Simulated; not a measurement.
## Molecular dynamics of SnH₈N₂Cl₆

Input:

```yaml
accuracy: low
crystal:
  lattice:
    - [0.0, 5.119103, 5.119103]
    - [5.119103, 0.0, 5.119103]
    - [5.119103, 5.119103, 0.0]
  atoms:
    - { symbol: Sn, position: [-0.00723379, 0.00478091, -0.00081243] }
    - { symbol: H, position: [0.83737064, 0.72870919, 0.61699659] }
    - { symbol: H, position: [0.7872967, 0.56470462, 0.88198803] }
    - { symbol: H, position: [0.56414891, 0.81383086, 0.77437066] }
    - { symbol: H, position: [0.79172556, 0.83451945, 0.77857741] }
    - { symbol: H, position: [0.16116007, 0.1663107, 0.47119234] }
    - { symbol: H, position: [0.22223585, 0.39801219, 0.21409271] }
    - { symbol: H, position: [0.40780969, 0.12568348, 0.23112984] }
    - { symbol: H, position: [0.18376353, 0.19729368, 0.2022659] }
    - { symbol: "N", position: [0.73352355, 0.73677332, 0.77638229] }
    - { symbol: "N", position: [0.24707371, 0.21950745, 0.29571977] }
    - { symbol: Cl, position: [0.75754545, 0.77187509, 0.24527923] }
    - { symbol: Cl, position: [0.24958268, 0.76647972, 0.23239753] }
    - { symbol: Cl, position: [0.78361364, 0.23100893, 0.22386673] }
    - { symbol: Cl, position: [0.24963471, 0.22233936, 0.76559031] }
    - { symbol: Cl, position: [0.75863702, 0.24669793, 0.76013769] }
    - { symbol: Cl, position: [0.21854627, 0.76148726, 0.77001374] }
basis:
  ecutwfc: 420.0
kpoints:
  mp_grid: { grid: [2, 2, 2] }
hamiltonian:
  xc: pbe
scf:
  occupations: { method: fermi_dirac, width: 0.05 }
  lower_state_search: "off"
md:
  timestep: 0.5
  n_steps: 400
  ensemble: nve
  temperature: 650.0
  initial_velocities: maxwell_boltzmann
  seed: 335388
```

Run as:

```bash
$ dft run input.yaml --threads 1 --pin off --max-ram 3072MiB --backend cpu --events-out ev --progress --plain --runs-dir out
```

It goes on from the last frame of an earlier run, with new velocities.

Output, in part (step lines):

```
md step     0: t =     0.00 fs  T =   650.0 K  F+E_penalty+E_count = -13407.56421818 eV  E_kin = 1.344304 eV  conserved = -13406.21991419 eV  (7 SCF iters)
md step     1: t =     0.50 fs  T =   683.6 K  F+E_penalty+E_count = -13407.63445264 eV  E_kin = 1.413849 eV  conserved = -13406.22060338 eV  (7 SCF iters)
md step     2: t =     1.00 fs  T =   707.6 K  F+E_penalty+E_count = -13407.68414469 eV  E_kin = 1.463440 eV  conserved = -13406.22070462 eV  (7 SCF iters)
md step     3: t =     1.50 fs  T =   720.4 K  F+E_penalty+E_count = -13407.71050981 eV  E_kin = 1.489891 eV  conserved = -13406.22061858 eV  (7 SCF iters)
md step     4: t =     2.00 fs  T =   722.3 K  F+E_penalty+E_count = -13407.71437592 eV  E_kin = 1.493841 eV  conserved = -13406.22053460 eV  (7 SCF iters)
md step     5: t =     2.50 fs  T =   714.3 K  F+E_penalty+E_count = -13407.69752383 eV  E_kin = 1.477276 eV  conserved = -13406.22024748 eV  (5 SCF iters)
md step     6: t =     3.00 fs  T =   699.1 K  F+E_penalty+E_count = -13407.66527148 eV  E_kin = 1.445777 eV  conserved = -13406.21949490 eV  (4 SCF iters)
md step     7: t =     3.50 fs  T =   682.4 K  F+E_penalty+E_count = -13407.62968617 eV  E_kin = 1.411276 eV  conserved = -13406.21841033 eV  (3 SCF iters)
[... lines left out ...]
md step   399: t =   199.50 fs  T =   603.0 K  F+E_penalty+E_count = -13407.46594129 eV  E_kin = 1.247139 eV  conserved = -13406.21880222 eV  (4 SCF iters)
md step   400: t =   200.00 fs  T =   617.6 K  F+E_penalty+E_count = -13407.49671395 eV  E_kin = 1.277324 eV  conserved = -13406.21938966 eV  (7 SCF iters)
```

The steps, from the saved trajectory:

| time (fs) | T (K) | potential energy less start (eV) | conserved less start (meV/atom) |
| --- | --- | --- | --- |
| 0.0 | 650 | 0.000 | 0.00 |
| 6.5 | 731 | -0.168 | -0.08 |
| 13.0 | 669 | -0.039 | 0.02 |
| 19.5 | 705 | -0.111 | 0.10 |
| 26.0 | 592 | 0.120 | 0.04 |
| 32.5 | 723 | -0.152 | -0.09 |
| 39.0 | 507 | 0.298 | 0.13 |
| 45.5 | 474 | 0.366 | 0.16 |
| 52.0 | 520 | 0.269 | -0.01 |
| 58.5 | 483 | 0.346 | 0.00 |
| 65.0 | 593 | 0.118 | 0.07 |
| 71.5 | 493 | 0.326 | 0.08 |
| 78.0 | 724 | -0.152 | 0.00 |
| 84.5 | 614 | 0.076 | 0.11 |
| 91.0 | 746 | -0.199 | 0.01 |
| 97.5 | 721 | -0.146 | 0.01 |
| 104.0 | 653 | -0.004 | 0.15 |
| 110.5 | 652 | -0.002 | 0.08 |
| 117.0 | 621 | 0.060 | 0.01 |
| 123.5 | 665 | -0.031 | -0.06 |
| 130.0 | 614 | 0.077 | 0.16 |
| 136.5 | 555 | 0.199 | 0.15 |
| 143.0 | 746 | -0.198 | -0.03 |
| 149.5 | 612 | 0.080 | 0.07 |
| 156.0 | 743 | -0.192 | -0.01 |
| 162.5 | 624 | 0.055 | 0.04 |
| 169.0 | 635 | 0.034 | 0.11 |
| 175.5 | 691 | -0.085 | -0.02 |
| 182.0 | 657 | -0.015 | 0.05 |
| 188.5 | 635 | 0.034 | 0.15 |
| 195.0 | 689 | -0.080 | 0.05 |

The run went to its last step. The conserved energy stayed within 0.22 meV per atom of its start (net change 0.031 meV per atom), so the integration is sound. A run of 0.2 ps of so small a system gives no equilibrium averages. Limits of this set-up: coarse k mesh, low accuracy level.

Mean squared displacements from the first frame to the last, about the centre of mass: Sn 0.01 Å², H 2.33 Å², N 0.22 Å², Cl 0.22 Å².

Last frame:

```xyz
17
Lattice="0.0000 5.1191 5.1191 5.1191 0.0000 5.1191 5.1191 5.1191 0.0000" Properties=species:S:1:pos:R:3
Sn 0.056 0.040 0.017
H 8.338 6.887 7.080
H 7.466 8.308 7.247
H 7.744 7.469 8.722
H 6.694 7.048 7.362
H 2.577 3.431 2.446
H 1.422 2.316 3.103
H 1.889 2.493 1.345
H 2.982 1.776 2.198
N 7.606 7.384 7.667
N 2.220 2.441 2.338
Cl 5.123 5.503 7.694
Cl 5.066 2.419 5.469
Cl 2.546 5.201 5.181
Cl 5.267 4.503 2.460
Cl 5.029 7.892 4.573
Cl 7.822 5.323 5.303
```

Time of the run: 23 min on 1 thread of Arm Neoverse V1, on a shared host, peak memory 0.57 GiB.
